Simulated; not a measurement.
# Be5C3N: one candidate of a structure search, part 2 of 4

The task: take a trial cell of Be5C3N to zero force and stress.

DFT PBE, scalar-relativistic, plane waves, PAW. The steps go on from the part before.

## Step 4: Rough relaxation on the coarse mesh

Input file input.yaml:

```yaml
crystal:
  lattice:
    - [5.29265797, 0.0, 0.0]
    - [-2.64632898, 4.58357625, 0.0]
    - [0.0, 0.0, 3.25463551]
  atoms:
    - { symbol: Be, position: [0.236499, 0.0, 0.0] }
    - { symbol: Be, position: [0.0, 0.236499, 0.0] }
    - { symbol: Be, position: [0.66666667, 0.33333333, 0.0] }
    - { symbol: Be, position: [0.33333333, 0.66666667, 0.0] }
    - { symbol: Be, position: [0.763501, 0.763501, 0.0] }
    - { symbol: C, position: [0.59307992, 0.0, 0.5] }
    - { symbol: C, position: [0.40692008, 0.40692008, 0.5] }
    - { symbol: C, position: [0.0, 0.59307992, 0.5] }
    - { symbol: "N", position: [0.0, 0.0, 0.5] }
basis:
  ecutwfc: 420
kpoints:
  mp_grid: { grid: [6, 6, 6] }
hamiltonian:
  xc: pbe
scf:
  occupations: { method: gaussian, width: 0.1 }
  lower_state_search: "off"
output:
  forces: true
  stress: true
  eigenvalues: true
relax:
  adjacent_minimum: "off"
  f_tol: 0.04
  max_steps: 70
  cell: { stress_tol: 0.4 }
```

Started as:

```console
> dft run input.yaml --threads 1 --pin off --max-ram 2560MiB --backend cpu --events-out ev --progress --plain --runs-dir out
```

The log of the run:

```text
Warning: RAYON_NUM_THREADS=1 ignored (pool sized by the plan → 1); use --threads N
Engine: dft, x86_64-unknown-linux-gnu
Pseudopotentials: kind: paw
Pseudopotential: Be, paw, valence charge 2, recommended cutoff 420 eV (normal), Be.paw
Pseudopotential: C, paw, valence charge 4, recommended cutoff 420 eV (normal), C.paw
Pseudopotential: N, paw, valence charge 5, recommended cutoff 420 eV (normal), N.paw
Functional definition: PBE
  parameter kappa = 0.804
  parameter beta = 0.06672455060314922
  exchange = pbe_x(kappa = kappa, mu = beta*pi^2/3)
  correlation = pbe_c(beta = beta)
Crystal: 9 atoms, lattice volume = 78.955 Å³
Basis set: ecut = 420 eV, 1541 PW (Γ), exchange–correlation on 72×72×48 points (8 copies of the dense FFT grid, shifted against one another)
Bands: 23, of which v1, the nominal top of the filled ones, is band 14 counted from 1 (13 counted from 0)
Symmetry: 12 space group operations
Space group: P-62m (ITA 189), of the structure as read, at distance tolerance 4.3e-5 Å
k-points: 28 of 216 (time reversal used)
Non-local potential: Be, projectors of the file, l = 0: 2, l = 1: 2, l = 2: 1
Non-local potential: C, projectors of the file, l = 0: 2, l = 1: 2, l = 2: 1
Non-local potential: N, projectors of the file, l = 0: 2, l = 1: 2, l = 2: 1
PAW form: soft (Blöchl's): semilocal exchange-correlation on the pseudo side does not see the compensation charge
PAW one-centre angular grid: Be, 110 points (default); XC on 64 Gauss nodes
PAW one-centre angular grid: C, 110 points (default); XC on 64 Gauss nodes
PAW one-centre angular grid: N, 110 points (default); XC on 64 Gauss nodes
Initial density: superposition of atomic densities (neutral atoms: chi_scale 0, normalization atom), corrected by the library's trained network
Initial wavefunctions: pseudopotential atomic-orbital guess
Functional: x = pbe(κ = 0.804, μ = 0.2195149727645171), c = pbe(β = 0.06672455060314922)
SCF iter   1: F=—  HF=-1585.075815 eV  |F-HF|=—  |Δ(HF+E_count)|=         —  Δρ=1.00e-2  dr2=1.34e-1  ethr=1.77e-3  ⟨swp⟩=6.6  Hψ=3584  notcnv=0
preconditioner: auto → none  [metal: Δε(μ)=0.048 eV  Ē_g=9.117 eV  σ=0.100 eV  W_gap=0.26  n_scr=8 (ndim 8)  ℏωp=21.7 eV  f_vac=0.000  D(μ)=2.52/eV (n_scr^D=26)  sad-step TF]
SCF iter   2: F=—  HF=-1585.064502 eV  |F-HF|=—  |Δ(HF+E_count)|=   1.13e-2  Δρ=7.24e-3  dr2=7.46e-2  ethr=4.95e-4  ⟨swp⟩=1.0  Hψ=868  notcnv=0
SCF iter   3: F=—  HF=-1585.053893 eV  |F-HF|=—  |Δ(HF+E_count)|=   1.06e-2  Δρ=1.84e-3  dr2=4.21e-3  ethr=2.76e-4  ⟨swp⟩=2.7  Hψ=830  notcnv=0
SCF iter   4: F=—  HF=-1585.053733 eV  |F-HF|=—  |Δ(HF+E_count)|=   1.60e-4  Δρ=1.18e-3  dr2=2.67e-3  ethr=1.56e-5  ⟨swp⟩=2.0  Hψ=871  notcnv=0
SCF iter   5: F=—  HF=-1585.053320 eV  |F-HF|=—  |Δ(HF+E_count)|=   4.13e-4  Δρ=6.17e-4  dr2=6.60e-4  ethr=9.87e-6  ⟨swp⟩=1.0  Hψ=555  notcnv=0
SCF iter   6: F=—  HF=-1585.053208 eV  |F-HF|=—  |Δ(HF+E_count)|=   1.12e-4  Δρ=2.16e-4  dr2=8.21e-5  ethr=2.44e-6  ⟨swp⟩=1.0  Hψ=554  notcnv=0
SCF iter   7: F=—  HF=-1585.053098 eV  |F-HF|=—  |Δ(HF+E_count)|=   1.10e-4  Δρ=2.90e-5  dr2=1.40e-6  ethr=3.04e-7  ⟨swp⟩=1.6  Hψ=743  notcnv=0  defer=3
SCF iter   8: F=-1585.053098 eV  HF=-1585.053098 eV  |F-HF|=3.39e-10  |Δ(HF+E_count)|=   2.02e-7  Δρ=1.50e-6  dr2=1.29e-9  ethr=3.70e-10  ⟨swp⟩=6.6  Hψ=2872  notcnv=0
SCF 1 converged in 8 iterations: F = -1585.053098 eV  dr2 = 1.29e-9
relax step   1: F+E_penalty+E_count = -1585.05309776 eV  Δ(F+E_penalty+E_count) = +0.000e0 eV  max|allowed force component| = 5.243e-1 eV/Å  Δτ_max = 0.0000 Å  P = -19.364 GPa  Ω = 78.955 Å³  (8 SCF iters, dr2 threshold 1.00e-7 eV, accepted)
Crystal: 9 atoms, lattice volume = 75.848 Å³
Basis set: ecut = 420 eV, 1505 PW (Γ), exchange–correlation on 72×72×48 points (8 copies of the dense FFT grid, shifted against one another)
Initial density: handed on by an earlier stage of this run
Initial wavefunctions: those handed on with the density
iter 1 solved again at ethr=5.85e-4 eV; its pass at ethr=3.10e-3 eV (dr2=1.58e-1 eV) is discarded
SCF iter   1: F=—  HF=-1586.681557 eV  |F-HF|=—  |Δ(HF+E_count)|=         —  Δρ=1.16e-2  dr2=1.60e-1  ethr=5.85e-4  ⟨swp⟩=1.0  Hψ=3854  notcnv=0
preconditioner: auto → none  [metal: Δε(μ)=0.022 eV  Ē_g=9.611 eV  σ=0.100 eV  W_gap=0.12  n_scr=8 (ndim 8)  ℏωp=22.2 eV  f_vac=0.000  D(μ)=1.03/eV (n_scr^D=6)]
SCF iter   2: F=—  HF=-1586.641027 eV  |F-HF|=—  |Δ(HF+E_count)|=   4.05e-2  Δρ=3.87e-3  dr2=1.34e-2  ethr=5.85e-4  ⟨swp⟩=2.5  Hψ=1155  notcnv=0
SCF iter   3: F=—  HF=-1586.638724 eV  |F-HF|=—  |Δ(HF+E_count)|=   2.30e-3  Δρ=8.83e-4  dr2=4.80e-4  ethr=4.98e-5  ⟨swp⟩=2.0  Hψ=917  notcnv=0
SCF iter   4: F=—  HF=-1586.638716 eV  |F-HF|=—  |Δ(HF+E_count)|=   7.71e-6  Δρ=1.91e-4  dr2=1.65e-5  ethr=1.78e-6  ⟨swp⟩=1.9  Hψ=885  notcnv=0
iter 5 did not close the SCF: its close was put off for the readings that it lacked (scf_convergence_deferred on its scf_iter line)
SCF iter   5: F=-1586.638719 eV  HF=-1586.638718 eV  |F-HF|=4.79e-7  |Δ(HF+E_count)|=   2.45e-6  Δρ=5.09e-5  dr2=5.69e-7  ethr=6.10e-8  ⟨swp⟩=2.6  Hψ=985  notcnv=0
SCF iter   6: F=-1586.638719 eV  HF=-1586.638719 eV  |F-HF|=1.58e-10  |Δ(HF+E_count)|=   5.41e-7  Δρ=4.35e-6  dr2=8.46e-9  ethr=2.11e-9  ⟨swp⟩=2.8  Hψ=2130  notcnv=0
the search or the solves at the SCF's close seem to have found levels that the self-consistency loop had missed (the run counts 1). By its estimate they hold under 1e-12 electrons; where the run keeps them, the occupations were computed again with them
SCF 2 converged in 6 iterations: F = -1586.638719 eV  dr2 = 8.46e-9
relax step   2: F+E_penalty+E_count = -1586.63871882 eV  Δ(F+E_penalty+E_count) = -1.586e0 eV  max|allowed force component| = 5.167e-1 eV/Å  Δτ_max = 0.0029 Å  P = -19.385 GPa  Ω = 75.848 Å³  energy of the carried Pulay correction = +6.005e-3 eV  (6 SCF iters, dr2 threshold 9.00e-7 eV, accepted)
Crystal: 9 atoms, lattice volume = 72.721 Å³
Basis set: ecut = 420 eV, 1431 PW (Γ), exchange–correlation on 72×72×48 points (8 copies of the dense FFT grid, shifted against one another)
iter 1 solved again at ethr=2.71e-4 eV; its pass at ethr=3.10e-3 eV (dr2=7.31e-2 eV) is discarded
SCF iter   1: F=—  HF=-1588.057099 eV  |F-HF|=—  |Δ(HF+E_count)|=         —  Δρ=9.06e-3  dr2=7.56e-2  ethr=2.71e-4  ⟨swp⟩=1.1  Hψ=3831  notcnv=0
preconditioner: auto → none  [metal: Δε(μ)=0.008 eV  Ē_g=10.104 eV  σ=0.100 eV  W_gap=0.04  n_scr=8 (ndim 8)  ℏωp=22.6 eV  f_vac=0.000  D(μ)=2.10/eV (n_scr^D=8)]
SCF iter   2: F=—  HF=-1588.042622 eV  |F-HF|=—  |Δ(HF+E_count)|=   1.45e-2  Δρ=2.77e-3  dr2=5.77e-3  ethr=2.71e-4  ⟨swp⟩=2.3  Hψ=914  notcnv=0
SCF iter   3: F=—  HF=-1588.041674 eV  |F-HF|=—  |Δ(HF+E_count)|=   9.48e-4  Δρ=6.44e-4  dr2=2.15e-4  ethr=2.14e-5  ⟨swp⟩=2.7  Hψ=968  notcnv=0
SCF iter   4: F=—  HF=-1588.041670 eV  |F-HF|=—  |Δ(HF+E_count)|=   4.35e-6  Δρ=9.95e-5  dr2=5.89e-6  ethr=7.96e-7  ⟨swp⟩=2.5  Hψ=1025  notcnv=0
iter 5 did not close the SCF: its close was put off for the readings that it lacked (scf_convergence_deferred on its scf_iter line)
SCF iter   5: F=-1588.041669 eV  HF=-1588.041669 eV  |F-HF|=4.66e-8  |Δ(HF+E_count)|=   3.77e-7  Δρ=2.42e-5  dr2=1.91e-7  ethr=2.18e-8  ⟨swp⟩=2.6  Hψ=934  notcnv=0
SCF iter   6: F=-1588.041669 eV  HF=-1588.041669 eV  |F-HF|=2.23e-9  |Δ(HF+E_count)|=   8.34e-8  Δρ=3.50e-6  dr2=4.55e-9  ethr=7.09e-10  ⟨swp⟩=1.3  Hψ=1896  notcnv=0
the search or the solves at the SCF's close seem to have found levels that the self-consistency loop had missed (the run counts 1). By its estimate they hold under 1e-12 electrons; where the run keeps them, the occupations were computed again with them
SCF 3 converged in 6 iterations: F = -1588.041669 eV  dr2 = 4.55e-9
relax step   3: F+E_penalty+E_count = -1588.04166923 eV  Δ(F+E_penalty+E_count) = -1.403e0 eV  max|allowed force component| = 7.169e-1 eV/Å  Δτ_max = 0.0112 Å  P = -16.580 GPa  Ω = 72.721 Å³  energy of the carried Pulay correction = +1.230e-2 eV  (6 SCF iters, dr2 threshold 9.00e-7 eV, accepted)
[... from here on, the SCF cycles and remarks between the steps are left out ...]
relax step   4: F+E_penalty+E_count = -1589.17121124 eV  Δ(F+E_penalty+E_count) = -1.130e0 eV  max|allowed force component| = 1.037e0 eV/Å  Δτ_max = 0.0362 Å  P = -10.048 GPa  Ω = 68.789 Å³  energy of the carried Pulay correction = +2.059e-2 eV  (6 SCF iters, dr2 threshold 9.00e-7 eV, accepted)
relax step   5: F+E_penalty+E_count = -1590.54198628 eV  Δ(F+E_penalty+E_count) = -1.371e0 eV  max|allowed force component| = 1.330e0 eV/Å  Δτ_max = 0.1437 Å  P = -2.333 GPa  Ω = 65.438 Å³  energy of the carried Pulay correction = +2.802e-2 eV  (6 SCF iters, dr2 threshold 9.00e-7 eV, accepted)
relax step   6: F+E_penalty+E_count = -1591.92535952 eV  Δ(F+E_penalty+E_count) = -1.383e0 eV  max|allowed force component| = 1.342e0 eV/Å  Δτ_max = 0.1115 Å  P = +4.131 GPa  Ω = 63.077 Å³  energy of the carried Pulay correction = +3.346e-2 eV  (6 SCF iters, dr2 threshold 9.00e-7 eV, accepted)
relax step   7: F+E_penalty+E_count = -1593.57511197 eV  Δ(F+E_penalty+E_count) = -1.650e0 eV  max|allowed force component| = 8.788e-1 eV/Å  Δτ_max = 0.1150 Å  P = +6.605 GPa  Ω = 62.490 Å³  energy of the carried Pulay correction = +3.484e-2 eV  (7 SCF iters, dr2 threshold 9.00e-7 eV, accepted)
relax step   8: F+E_penalty+E_count = -1594.23937260 eV  Δ(F+E_penalty+E_count) = -6.643e-1 eV  max|allowed force component| = 1.707e0 eV/Å  Δτ_max = 0.0709 Å  P = +13.953 GPa  Ω = 61.501 Å³  energy of the carried Pulay correction = +3.719e-2 eV  (10 SCF iters, dr2 threshold 9.00e-7 eV, accepted)
relax step   9: F+E_penalty+E_count = -1594.65898740 eV  Δ(F+E_penalty+E_count) = -4.196e-1 eV  max|allowed force component| = 3.556e-1 eV/Å  Δτ_max = 0.1955 Å  P = +2.972 GPa  Ω = 67.233 Å³  energy of the carried Pulay correction = +2.400e-2 eV  (8 SCF iters, dr2 threshold 9.00e-7 eV, accepted)
relax step  10: F+E_penalty+E_count = -1594.16330433 eV  Δ(F+E_penalty+E_count) = +4.957e-1 eV  max|allowed force component| = 1.130e0 eV/Å  Δτ_max = 0.1621 Å  P = -16.249 GPa  Ω = 72.969 Å³  energy of the carried Pulay correction = +1.179e-2 eV  (8 SCF iters, dr2 threshold 9.00e-7 eV, rejected (line search))
relax step  11: F+E_penalty+E_count = -1594.77055633 eV  Δ(F+E_penalty+E_count) = -1.116e-1 eV  max|allowed force component| = 6.177e-1 eV/Å  Δτ_max = 0.0465 Å  P = -1.146 GPa  Ω = 67.706 Å³  energy of the carried Pulay correction = +2.295e-2 eV  (9 SCF iters, accepted)
relax step  12: F+E_penalty+E_count = -1594.42227182 eV  Δ(F+E_penalty+E_count) = +3.483e-1 eV  max|allowed force component| = 1.088e0 eV/Å  Δτ_max = 0.0812 Å  P = -0.653 GPa  Ω = 66.745 Å³  energy of the carried Pulay correction = +2.508e-2 eV  (8 SCF iters, dr2 threshold 9.00e-7 eV, rejected (line search))
relax step  13: F+E_penalty+E_count = -1594.79884556 eV  Δ(F+E_penalty+E_count) = -2.829e-2 eV  max|allowed force component| = 2.525e-1 eV/Å  Δτ_max = 0.0190 Å  P = -1.120 GPa  Ω = 67.364 Å³  energy of the carried Pulay correction = +2.371e-2 eV  (8 SCF iters, accepted)
relax step  14: F+E_penalty+E_count = -1594.80442880 eV  Δ(F+E_penalty+E_count) = -5.583e-3 eV  max|allowed force component| = 2.904e-2 eV/Å  Δτ_max = 0.0090 Å  P = -0.371 GPa  Ω = 67.051 Å³  energy of the carried Pulay correction = +2.440e-2 eV  (6 SCF iters, dr2 threshold 9.00e-7 eV, accepted)
relax step  15: F+E_penalty+E_count = -1594.80478428 eV  Δ(F+E_penalty+E_count) = -3.555e-4 eV  max|allowed force component| = 3.448e-3 eV/Å  Δτ_max = 0.0023 Å  P = -0.130 GPa  Ω = 67.003 Å³  energy of the carried Pulay correction = +2.450e-2 eV  (6 SCF iters, dr2 threshold 4.49e-7 eV, accepted)
relax step  16: F+E_penalty+E_count = -1594.88863477 eV  Δ(F+E_penalty+E_count) = -8.385e-2 eV  max|allowed force component| = 1.296e-2 eV/Å  Δτ_max = 0.0000 Å  P = +1.091 GPa  Ω = 67.003 Å³  stress off target by 1.82e0 GPa  SCF on the basis re-selected at this cell (its energy is not comparable with the rows above)  (6 SCF iters)
relax step  17: F+E_penalty+E_count = -1594.89117337 eV  Δ(F+E_penalty+E_count) = -2.539e-3 eV  max|allowed force component| = 1.632e-2 eV/Å  Δτ_max = 0.0063 Å  P = +0.342 GPa  Ω = 67.444 Å³  energy of the carried Pulay correction = -1.041e-3 eV  (6 SCF iters, dr2 threshold 9.00e-7 eV, accepted)
relax step  18: F+E_penalty+E_count = -1594.89221988 eV  Δ(F+E_penalty+E_count) = -1.047e-3 eV  max|allowed force component| = 1.620e-2 eV/Å  Δτ_max = 0.0000 Å  P = +0.366 GPa  Ω = 67.444 Å³  stress off target by 4.13e-1 GPa  SCF on the basis re-selected at this cell (its energy is not comparable with the rows above)  (6 SCF iters)
relax step  19: F+E_penalty+E_count = -1594.89202223 eV  Δ(F+E_penalty+E_count) = +1.976e-4 eV  max|allowed force component| = 4.929e-4 eV/Å  Δτ_max = 0.0038 Å  P = -0.060 GPa  Ω = 67.682 Å³  energy of the carried Pulay correction = -5.381e-4 eV  (6 SCF iters, dr2 threshold 4.27e-7 eV, accepted)
iter 1 solved again at ethr=7.89e-7 eV; its pass at ethr=3.10e-3 eV (dr2=2.13e-4 eV) is discarded
SCF iter   1: F=—  HF=-1594.892468 eV  |F-HF|=—  |Δ(HF+E_count)|=         —  Δρ=1.70e-5  dr2=3.67e-8  ethr=7.89e-7  ⟨swp⟩=2.5  Hψ=5012  notcnv=0
eigensolver tolerance schedule: the retry pair's looser diagonalisation over-reported the residual by 5799.62 of it (diagonalisation noise at an unbounded share of the residual, at the tolerance the schedule requests for it); recorded, not acted on — ethr = c·dr2/N_el stays at c = 1.0e-1
preconditioner: auto → Kerker (q_TF=auto, 2.341 Å⁻¹)  [metal: Δε(μ)=0.088 eV  Ē_g=11.872 eV  σ=0.100 eV  W_gap=0.42  n_scr=12 (ndim 8)  ℏωp=23.5 eV  f_vac=0.000  D(μ)=1.60/eV (n_scr^D=6)]
SCF iter   2: F=—  HF=-1594.892534 eV  |F-HF|=—  |Δ(HF+E_count)|=   6.57e-5  Δρ=8.66e-6  dr2=6.63e-9  ethr=1.36e-10  ⟨swp⟩=2.9  Hψ=1133  notcnv=0
iter 3 did not close the SCF: its close was put off for the readings that it lacked (scf_convergence_deferred on its scf_iter line)
SCF iter   3: F=-1594.892534 eV  HF=-1594.892534 eV  |F-HF|=1.63e-9  |Δ(HF+E_count)|=   2.66e-8  Δρ=2.26e-6  dr2=5.57e-10  ethr=2.46e-11  ⟨swp⟩=2.6  Hψ=1032  notcnv=0
iter 4 did not close the SCF: its close was put off for the readings that it lacked (scf_convergence_deferred on its scf_iter line)
SCF iter   4: F=-1594.892534 eV  HF=-1594.892534 eV  |F-HF|=2.75e-11  |Δ(HF+E_count)|=   1.75e-9  Δρ=1.48e-7  dr2=3.92e-11  ethr=2.06e-12  ⟨swp⟩=2.0  Hψ=1013  notcnv=0
iter 5 did not close the SCF: its close was put off for the readings that it lacked (scf_convergence_deferred on its scf_iter line)
SCF iter   5: F=-1594.892534 eV  HF=-1594.892534 eV  |F-HF|=1.36e-12  |Δ(HF+E_count)|=  7.50e-12  Δρ=4.45e-8  dr2=2.52e-12  ethr=1.00e-12  ⟨swp⟩=1.0  Hψ=644  notcnv=0
iter 6 did not close the SCF: its close was put off for the readings that it lacked (scf_convergence_deferred on its scf_iter line)
SCF iter   6: F=-1594.892534 eV  HF=-1594.892534 eV  |F-HF|=0.00e0  |Δ(HF+E_count)|=  2.27e-13  Δρ=8.32e-9  dr2=9.55e-14  ethr=1.00e-12  ⟨swp⟩=1.0  Hψ=644  notcnv=0
SCF iter   7: F=-1594.892534 eV  HF=-1594.892534 eV  |F-HF|=0.00e0  |Δ(HF+E_count)|=    0.00e0  Δρ=2.81e-9  dr2=7.16e-15  ethr=1.00e-12  ⟨swp⟩=1.0  Hψ=1417  notcnv=0
SCF 20 converged in 7 iterations: F = -1594.892534 eV  dr2 = 7.16e-15
relax step  20: F+E_penalty+E_count = -1594.89253406 eV  Δ(F+E_penalty+E_count) = -5.118e-4 eV  max|allowed force component| = 4.486e-4 eV/Å  Δτ_max = 0.0000 Å  P = -0.054 GPa  Ω = 67.682 Å³  stress off target by 1.61e-1 GPa  SCF on the basis re-selected at this cell (its energy is not comparable with the rows above)  (7 SCF iters)
basis re-selected at this cell: Δ(F+E_penalty+E_count) = -5.118e-4 eV, ΔP = +0.006 GPa vs the last step (what re-selecting the basis moved, of the pressure what is left beyond the Pulay correction that the steps carried, after the strain that the cell walked since its last selection, with what the two solves' SCF thresholds leave and, on support functions, any second-order correction that the steps lacked; it is no measure of the basis error at this ecutwfc). This SCF's stress stands 1.61e-1 GPa from its target on what of the cell is left free (relax.cell.stress_tol is 4.00e-1 GPa) and its largest allowed force component is 4.49e-4 eV/Å (relax.f_tol is 4.00e-2 eV/Å): within both
SCF converged after 7 iterations
Free energy (F): -1594.892534 eV
Harris-Foulkes:  -1594.892534 eV  (|F-HF|=0.00e0)
Internal energy: -1594.884528 eV  (E = F + TS)
E sigma→0 (E₀):  -1594.888531 eV
Entropy (-TS):   -0.008006 eV (-0.890 meV/atom)
Fermi energy:    8.679793 eV
--- Per-component energies (eV) ---
  E_band       = 50.891052
  E_kinetic    = 492.166274
  E_local      = -503.027738  (includes V_loc(G=0)·N_el)
  E_nonlocal   = 150.690413
  E_hartree    = 155.740109
  E_xc         = -302.062711
  E_vxc        = -357.755976  (∫ρ·V_xc dr)
  E_paw        = -719.925656  (= ΣΔE_a)
  E_vpaw       = -42.662250  (= ΣTr[D̂ρ^β])
  E_aug_tail   = 0.000111  (compensation charges beyond the density's cutoff)
  E_ewald      = -868.465329
  E_smearing   = -0.008006  (= −TS)
  E_closure    = -0.000000  (closes the sum)
  Σ components = -1594.892534   (vs F -1594.892534, Δ=0.00e0)
--- Forces (eV/Å), atoms counted from 1 ---
  atom   1  Be    -0.00044863     0.00000000    -0.00000000
  atom   2  Be     0.00022431    -0.00038852    -0.00000000
  atom   3  Be    -0.00000000     0.00000000    -0.00000000
  atom   4  Be    -0.00000000    -0.00000000     0.00000000
  atom   5  Be     0.00022431     0.00038852     0.00000000
  atom   6  C      0.00018940    -0.00000000     0.00000000
  atom   7  C     -0.00009470    -0.00016403    -0.00000000
  atom   8  C     -0.00009470     0.00016403    -0.00000000
  atom   9  N      0.00000000     0.00000000    -0.00000000
  max |Σ_I F_I| component: 1.61e-17 eV/Å
--- Stress (GPa, compression-positive) ---
        0.000060       0.000000       0.000000
        0.000000       0.000060       0.000000
        0.000000       0.000000      -0.160624
  P = ⅓ Tr σ = -0.0535 GPa (-0.535 kbar)
--- Band table (eV; the first three rows and the last of 28) ---
  k-point 0: bands = ["-9.8331", "-5.8237", "-4.1435", "-4.1435", "0.1295", "0.1295", "0.4250", "4.0774", "4.0774", "6.2839", "6.8708", "6.8708", "9.2847", "10.9958", "10.9958", "12.6731", "13.6038", "14.2600", "14.9241", "14.9241", "16.3196", "16.3196", "16.4578"]
  k-point 1: bands = ["-9.2221", "-5.1320", "-3.4607", "-3.4607", "0.7053", "0.7053", "1.0162", "4.7528", "4.7528", "5.9982", "7.3012", "7.5107", "7.5107", "10.6552", "11.4627", "11.4627", "11.9977", "11.9977", "13.1728", "14.1082", "16.3533", "16.5660", "16.5660"]
  k-point 2: bands = ["-7.5204", "-3.0936", "-1.4644", "-1.4644", "1.7186", "2.1198", "2.1198", "2.5670", "5.3252", "6.5338", "6.5338", "6.9994", "6.9994", "8.1535", "9.2052", "9.2052", "12.3224", "12.3224", "13.6372", "13.9636", "15.3623", "15.7466", "15.7466"]
  k-point 27: bands = ["-5.9500", "-0.9598", "-0.3608", "-0.3608", "1.6841", "2.0182", "2.0182", "2.5628", "3.8481", "3.8481", "6.6649", "6.6649", "7.8845", "9.3242", "9.3242", "9.7586", "11.0162", "11.0162", "13.4309", "13.7307", "14.3355", "14.3355", "17.1960"]
--- Relaxed structure (17 steps of the walk, 15 accepted, 3 SCFs on fresh bases) ---
  F+E_penalty+E_count = -1594.89253406 eV   max|allowed force component| = 4.486e-4 eV/Å   (the final SCF, on the basis selected at the relaxed cell)
  cell:  # Å, volume = 67.6818 Å³
    - [6.008153162316957, -3.2770006120088158e-9, 0.0]
    - [-3.004076578320513, 5.203213270032796, 0.0]
    - [0.0, 0.0, 2.1650082924427996]
  atoms:
    - { symbol: Be, position: [0.22446374458028348, 2.1728263232787466e-18, 0.0] }
    - { symbol: Be, position: [1.3877787807814457e-17, 0.22446374458028334, 0.0] }
    - { symbol: Be, position: [0.6666666666666669, 0.3333333333333333, 0.0] }
    - { symbol: Be, position: [0.3333333333333333, 0.6666666666666666, 0.0] }
    - { symbol: Be, position: [0.7755362554197166, 0.7755362554197166, 0.0] }
    - { symbol: C, position: [0.4727626826630258, 2.3938367561894863e-18, 0.5000000000000001] }
    - { symbol: C, position: [0.5272373173369744, 0.5272373173369744, 0.5000000000000001] }
    - { symbol: C, position: [2.7755575615628914e-17, 0.47276268266302574, 0.5000000000000001] }
    - { symbol: N, position: [5.144931060656828e-19, 1.785224959115232e-18, 0.5000000000000001] }
```

It took 48 s on 1 thread of Intel Xeon 6975P-C (Granite Rapids), shared host; peak memory 0.37 GiB.

The steps of the relaxation:

| step | energy from step 1 (eV/cell) | largest force component (eV/Å) | pressure (GPa) | volume (Å³) |
| --- | --- | --- | --- | --- |
| 1 | 0.0000 | 0.5243 | -19.36 | 78.96 |
| 2 | -1.5856 | 0.5167 | -19.39 | 75.85 |
| 3 | -2.9886 | 0.7169 | -16.58 | 72.72 |
| 4 | -4.1181 | 1.0375 | -10.05 | 68.79 |
| 5 | -5.4889 | 1.3300 | -2.33 | 65.44 |
| 6 | -6.8723 | 1.3424 | 4.13 | 63.08 |
| 7 | -8.5220 | 0.8788 | 6.61 | 62.49 |
| 8 | -9.1863 | 1.7073 | 13.95 | 61.50 |
| 9 | -9.6059 | 0.3556 | 2.97 | 67.23 |
| 10 | -9.1102 | 1.1297 | -16.25 | 72.97 |
| 11 | -9.7175 | 0.6177 | -1.15 | 67.71 |
| 12 | -9.3692 | 1.0883 | -0.65 | 66.74 |
| 13 | -9.7457 | 0.2525 | -1.12 | 67.36 |
| 14 | -9.7513 | 0.0290 | -0.37 | 67.05 |
| 15 | -9.7517 | 0.0034 | -0.13 | 67.00 |
| 16 | -9.8355 | 0.0130 | 1.09 | 67.00 |
| 17 | -9.8381 | 0.0163 | 0.34 | 67.44 |
| 18 | -9.8391 | 0.0162 | 0.37 | 67.44 |
| 19 | -9.8389 | 0.0005 | -0.06 | 67.68 |
| 20 | -9.8394 | 0.0004 | -0.05 | 67.68 |

Step 1 is the start. Steps 16, 18, 20 each repeat the geometry before them on a plane-wave basis chosen anew, so the energy can jump there without any move. Steps 10, 12 were tried and not accepted.

|  | before | after | change |
| --- | --- | --- | --- |
| a (Å) | 5.293 | 6.008 | +13.5 % |
| b (Å) | 5.293 | 6.008 | +13.5 % |
| c (Å) | 3.255 | 2.165 | -33.5 % |
| volume (Å³/atom) | 8.77 | 7.52 | -14.3 % |
| shortest distance (Å) | 2.053 | 1.729 | -15.8 % |
| space group (0.01 Å) | P-62m | P-62m | same |

Forces and stress were held to the start's 12 operations: a distortion of lower symmetry was not tested.

(Part 2 of 4 ends here.)
